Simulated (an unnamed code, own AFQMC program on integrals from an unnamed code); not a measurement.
**The titanium atom (triplet): quantum Monte Carlo beside coupled cluster, def2-TZVP**

Aim: compute the titanium atom (triplet) with auxiliary-field quantum Monte Carlo on the same integrals as coupled cluster, and set the energies side by side.

Computed with the unnamed code, Gaussian basis, and an in-house AFQMC program on its integrals; all values are calculated. Level: def2-TZVP, frozen cores.

Plan: Full CI; CCSD(T) on UHF; Full CI; PBE (unrestricted); Full CI (quintet); CCSDT(Q) on UHF; r2SCAN (unrestricted); PBE0 (unrestricted); B3LYP (unrestricted); wB97M-V (unrestricted); B2PLYP (unrestricted); Phaseless AFQMC, CISD trial on UHF; Phaseless AFQMC, single-determinant trial on UHF; Free-projection AFQMC, CISD trial on UHF.

**1. The atom**

A free atom, in its lowest state of this spin that the program finds.

1 atom, charge 0, spin multiplicity 3.

**2. Full CI**

Input file in.yaml:

```yaml
crystal:
  periodic: [false, false, false]
  atoms:
    - {symbol: Ti, position_ang: [0.000000, 0.000000, 0.000000]}
basis:
  gaussian: {orbitals: def2-TZVP}
magnetization: {spin_polarized: false, initial_magnetization: 2}
correlation: {method: fci, electrons: outside_noble_gas}
```

Run with:

```sh
> dft run in.yaml --threads 1 --pin off --events-out ev --progress --plain --max-ram 16896MiB --backend cuda --devices 0, --max-vram 18GiB
```

What it wrote (excerpt; [...] marks lines left out):

```text
Functional definition: HF
  name "HF"
  cite "Fock, Z. Phys. 61, 126 (1930) doi:10.1007/BF01340294"
  parent pbe
[...]
424 factors; integrals over basis functions are off by at most 3.2e-8 eV
[...]
mean field -23085.90693411 eV, -848.3914316387 hartree, gradient 4.8e-6 eV, S^2 2.000000; 13 other end points of the search recorded, 0 dependent functions left out
[...]
determinant -23085.90693411 eV, -848.3914316387 hartree, with singles and doubles -23087.20061799 eV, -848.4389736447 hartree
determinant -23085.60404354 eV, -848.3803006157 hartree, with singles and doubles -23087.05033366 eV, -848.4334507972 hartree
determinant -23085.90693411 eV, -848.3914316387 hartree, with singles and doubles -23087.20922032 eV, -848.4392897741 hartree
determinant -23085.60404354 eV, -848.3803006157 hartree, with singles and doubles -23087.12575779 eV, -848.4362225829 hartree
9 core orbitals not correlated: weight in the atoms' cores, before any rotation towards them, 1.000 or more for the frozen orbitals, at most 0.000 for the correlated occupied ones
reference -23085.90693411 eV, -848.3914316387 hartree; 3, 1 occupied and 33, 35 virtual orbitals, 424 factors
state -23087.26327252 eV, -848.4412761559 hartree
Total energy: -23087.26327252 eV, -848.4412761559 hartree
```

Run time: 6 s. Hardware: 1 × NVIDIA H100 80GB HBM3 with 1 thread of AMD EPYC 7R13 (Zen 3), shared host; peak host memory 0.88 GiB.

From the report: 49,600 determinants, symmetry B2g.

**3. CCSD(T) on UHF**

Input file in.yaml:

```yaml
crystal:
  periodic: [false, false, false]
  atoms:
    - {symbol: Ti, position_ang: [0.000000, 0.000000, 0.000000]}
basis:
  gaussian: {orbitals: def2-TZVP}
magnetization: {spin_polarized: true, initial_magnetization: 2}
correlation: {method: ccsd_t, electrons: outside_noble_gas, hamiltonian_folder: ham}
```

Same command.

What it wrote (excerpt; [...] marks lines left out):

```text
Functional definition: HF
  name "HF"
  cite "Fock, Z. Phys. 61, 126 (1930) doi:10.1007/BF01340294"
  parent pbe
[...]
277 factors; integrals over basis functions are off by at most 1.4e-4 eV
[...]
mean field -23085.99359735 eV, -848.3946164539 hartree, gradient 9.1e-6 eV, S^2 2.007321; 22 other end points of the search recorded, 0 dependent functions left out
determinant -23085.99359735 eV, -848.3946164539 hartree, with singles and doubles -23087.27858858 eV, -848.4418390108 hartree
determinant -23085.69007910 eV, -848.3834623642 hartree, with singles and doubles -23087.14073135 eV, -848.4367728509 hartree
determinant -23084.81044527 eV, -848.3511364173 hartree, with singles and doubles -23086.41077967 eV, -848.4099476215 hartree
determinant -23084.74107418 eV, -848.3485870765 hartree, with singles and doubles -23085.87740920 eV, -848.3903466183 hartree
[...]
determinant -23084.01048441 eV, -848.3217383979 hartree, with singles and doubles -23085.49850547 eV, -848.3764221631 hartree
determinant -23083.69032926 eV, -848.3099729131 hartree, with singles and doubles -23085.01440445 eV, -848.3586317789 hartree
determinant -23085.99359735 eV, -848.3946164539 hartree, with singles and doubles -23087.27803509 eV, -848.4418186706 hartree
determinant -23085.69007910 eV, -848.3834623642 hartree, with singles and doubles -23087.17248437 eV, -848.4379397530 hartree
9 core orbitals not correlated: weight in the atoms' cores, before any rotation towards them, 1.000 or more for the frozen orbitals, at most 0.000 for the correlated occupied ones
reference -23085.99359735 eV, -848.3946164539 hartree; 3, 1 occupied and 33, 35 virtual orbitals, 277 factors
second order -0.93434944 eV of doubles, -0.00000000 eV of singles
cycle   1  -1.28443756 eV  change    1.9e-7 eV  update   4.5e-6
perturbative correction -0.03477323 eV, -0.0012778926 hartree
Total energy: -23087.31280814 eV, -848.4430965563 hartree
```

Wall time 6 s (1 × NVIDIA H100 80GB HBM3 with 1 thread of AMD EPYC 7R13 (Zen 3), shared host); peak host memory 0.88 GiB.

From the report: ⟨S²⟩ of the determinant 2.007 (pure triplet: 2.00); correlation -1.3192 eV; T1 0.024; largest double amplitude 0.13.

This run also writes the integrals to the folder ham.

**4. Full CI**

Input file in.yaml:

```yaml
hamiltonian:
  integrals:
    folder: ../ham
correlation: {method: fci}
```

Same command.

What it wrote:

```text
Functional definition: HF
  name "HF"
  cite "Fock, Z. Phys. 61, 126 (1930) doi:10.1007/BF01340294"
  parent pbe
  exchange = exact_x
  correlation = 0
reference -23085.99359735 eV, -848.3946164539 hartree; 3, 1 occupied and 33, 35 virtual orbitals, 277 factors
state -23087.33048521 eV, -848.4437461766 hartree
Total energy: -23087.33048521 eV, -848.4437461766 hartree
```

Wall time 7 s (1 × NVIDIA H100 80GB HBM3 with 1 thread of AMD EPYC 7R13 (Zen 3), shared host); peak host memory 0.76 GiB.

From the report: 32,160 determinants.

**5. PBE (unrestricted)**

Input file in.yaml:

```yaml
crystal:
  periodic: [false, false, false]
  atoms:
    - {symbol: Ti, position_ang: [0.000000, 0.000000, 0.000000]}
basis:
  gaussian: {orbitals: def2-TZVP}
magnetization: {spin_polarized: true, initial_magnetization: 2}
hamiltonian: {xc: {name: PBE}}
output: {orbitals: {seedname: orbitals}}
```

Run with:

```sh
> dft run in.yaml --threads 1 --pin off --events-out ev --progress --plain --max-ram 5632MiB --backend cpu
```

What it wrote (excerpt; [...] marks lines left out):

```text
Functional definition: PBE
  name "PBE"
  cite "Perdew, Burke & Ernzerhof, Phys. Rev. Lett. 77, 3865 (1996) doi:10.1103/PhysRevLett.77.3865"
  parent pbe
[...]
413 factors; their error is unknown
[...]
mean field -23105.37558677 eV, -849.1068914276 hartree, gradient 9.3e-6 eV, S^2 2.476492; 31 other end points of the search recorded, 0 dependent functions left out
reference -23105.37561164 eV, -849.1068923417 hartree; 12, 10 occupied and 33, 35 virtual orbitals, 413 factors
Total energy: -23105.37561164 eV, -849.1068923417 hartree
```

Wall time 18 s (1 thread of AMD EPYC 7R13 (Zen 3), shared host); peak memory 0.73 GiB.

From the report: ⟨S²⟩ of the determinant 2.476 (pure triplet: 2.00).

**6. Full CI (quintet)**

Input file in.yaml:

```yaml
crystal:
  periodic: [false, false, false]
  atoms:
    - {symbol: Ti, position_ang: [0.000000, 0.000000, 0.000000]}
basis:
  gaussian: {orbitals: def2-TZVP}
magnetization: {spin_polarized: false, initial_magnetization: 4}
correlation: {method: fci, electrons: outside_noble_gas}
```

Run with:

```sh
> dft run in.yaml --threads 1 --pin off --events-out ev --progress --plain --max-ram 16896MiB --backend cuda --devices 0, --max-vram 18GiB
```

What it wrote (excerpt; [...] marks lines left out):

```text
Functional definition: HF
  name "HF"
  cite "Fock, Z. Phys. 61, 126 (1930) doi:10.1007/BF01340294"
  parent pbe
[...]
424 factors; integrals over basis functions are off by at most 3.2e-8 eV
[...]
mean field -23085.36146085 eV, -848.3713858661 hartree, gradient 2.5e-6 eV, S^2 6.000000; 16 other end points of the search recorded, 0 dependent functions left out
[...]
determinant -23085.36146085 eV, -848.3713858661 hartree, with singles and doubles -23086.26287215 eV, -848.4045121205 hartree
determinant -23085.11980042 eV, -848.3625050093 hartree, with singles and doubles -23086.15416337 eV, -848.4005171467 hartree
determinant -23084.13001038 eV, -848.3261308962 hartree, with singles and doubles -23084.62418372 eV, -848.3442914315 hartree
determinant -23084.09198391 eV, -848.3247334493 hartree, with singles and doubles -23084.60667633 eV, -848.3436480467 hartree
determinant -23085.36146085 eV, -848.3713858661 hartree, with singles and doubles -23086.27714519 eV, -848.4050366452 hartree
determinant -23085.11980042 eV, -848.3625050093 hartree, with singles and doubles -23086.17888127 eV, -848.4014255125 hartree
9 core orbitals not correlated: weight in the atoms' cores, before any rotation towards them, 1.000 or more for the frozen orbitals, at most 0.000 for the correlated occupied ones
reference -23085.36146085 eV, -848.3713858661 hartree; 4, 0 occupied and 32, 36 virtual orbitals, 424 factors
state -23086.30149549 eV, -848.4059315022 hartree
Total energy: -23086.30149549 eV, -848.4059315022 hartree
```

Wall time 9.5 s (1 × NVIDIA H100 80GB HBM3 with 1 thread of AMD EPYC 7R13 (Zen 3), shared host); peak host memory 0.84 GiB.

From the report: 7,360 determinants, symmetry B3g.

**7. CCSDT(Q) on UHF**

Input file in.yaml:

```yaml
crystal:
  periodic: [false, false, false]
  atoms:
    - {symbol: Ti, position_ang: [0.000000, 0.000000, 0.000000]}
basis:
  gaussian: {orbitals: def2-TZVP}
magnetization: {spin_polarized: true, initial_magnetization: 2}
correlation: {method: ccsdt_q, electrons: outside_noble_gas}
```

The command is unchanged.

What it wrote (excerpt; [...] marks lines left out):

```text
Functional definition: HF
  name "HF"
  cite "Fock, Z. Phys. 61, 126 (1930) doi:10.1007/BF01340294"
  parent pbe
[...]
424 factors; integrals over basis functions are off by at most 3.2e-8 eV
[...]
mean field -23085.99359770 eV, -848.3946164669 hartree, gradient 8.2e-6 eV, S^2 2.007321; 22 other end points of the search recorded, 0 dependent functions left out
determinant -23085.99359770 eV, -848.3946164669 hartree, with singles and doubles -23087.27854186 eV, -848.4418372938 hartree
determinant -23085.69007952 eV, -848.3834623795 hartree, with singles and doubles -23087.14096064 eV, -848.4367812773 hartree
determinant -23084.81044588 eV, -848.3511364395 hartree, with singles and doubles -23086.41073063 eV, -848.4099458194 hartree
determinant -23084.74107725 eV, -848.3485871893 hartree, with singles and doubles -23085.87715942 eV, -848.3903374391 hartree
[...]
determinant -23083.69033172 eV, -848.3099730036 hartree, with singles and doubles -23085.01450676 eV, -848.3586355386 hartree
determinant -23085.99359770 eV, -848.3946164669 hartree, with singles and doubles -23087.27803298 eV, -848.4418185929 hartree
determinant -23085.69007952 eV, -848.3834623795 hartree, with singles and doubles -23087.17248031 eV, -848.4379396040 hartree
9 core orbitals not correlated: weight in the atoms' cores, before any rotation towards them, 1.000 or more for the frozen orbitals, at most 0.000 for the correlated occupied ones
reference -23085.99359770 eV, -848.3946164669 hartree; 3, 1 occupied and 33, 35 virtual orbitals, 424 factors
second order -0.93435816 eV of doubles, -0.00000000 eV of singles
cycle   1  -1.14404445 eV  change   -2.1e-1 eV  update   6.5e-2
[...]
cycle  27  -1.33575311 eV  change    1.6e-8 eV  update   5.0e-7
perturbative correction -0.00077773 eV, -0.0000285812 hartree
Total energy: -23087.33012855 eV, -848.4437330696 hartree
```

Run time: 7 s. Hardware: 1 × NVIDIA H100 80GB HBM3 with 1 thread of AMD EPYC 7R13 (Zen 3), shared host; peak host memory 0.89 GiB.

From the report: ⟨S²⟩ of the determinant 2.007 (pure triplet: 2.00); correlation -1.3365 eV; T1 0.026; largest double amplitude 0.14.

**8. r2SCAN (unrestricted)**

Changes to in.yaml since step 7:

```diff
@@ -7,2 +7,2 @@
 magnetization: {spin_polarized: true, initial_magnetization: 2}
-correlation: {method: ccsdt_q, electrons: outside_noble_gas}
+hamiltonian: {xc: {name: r2SCAN}}
```

Run with:

```sh
> dft run in.yaml --threads 1 --pin off --events-out ev --progress --plain --max-ram 5632MiB --backend cpu
```

What it wrote (excerpt; [...] marks lines left out):

```text
Functional definition: r2SCAN
  name "r2SCAN"
  cite "Furness, Kaplan, Ning, Perdew & Sun, J. Phys. Chem. Lett. 11, 8208 (2020) doi:10.1021/acs.jpclett.0c02405"
  cite "Furness, Kaplan, Ning, Perdew & Sun, J. Phys. Chem. Lett. 11, 9248 (2020) doi:10.1021/acs.jpclett.0c03077"
  parent r2scan
[...]
413 factors; their error is unknown
[...]
mean field -23110.69113635 eV, -849.3022342716 hartree, gradient 2.6e-5 eV, S^2 2.556712; 5 other end points of the search recorded, 0 dependent functions left out
reference -23110.69116128 eV, -849.3022351878 hartree; 12, 10 occupied and 33, 35 virtual orbitals, 413 factors
Total energy: -23110.69116128 eV, -849.3022351878 hartree
```

It took 15 s on 1 thread of AMD EPYC 7R13 (Zen 3), shared host; peak memory 0.73 GiB.

From the report: ⟨S²⟩ of the determinant 2.557 (pure triplet: 2.00). The determinant is far from a pure spin state, so its energy mixes those of several spin states (harmless only where they are near-degenerate, as at dissociation).

(Continued in part 2 of 2.)
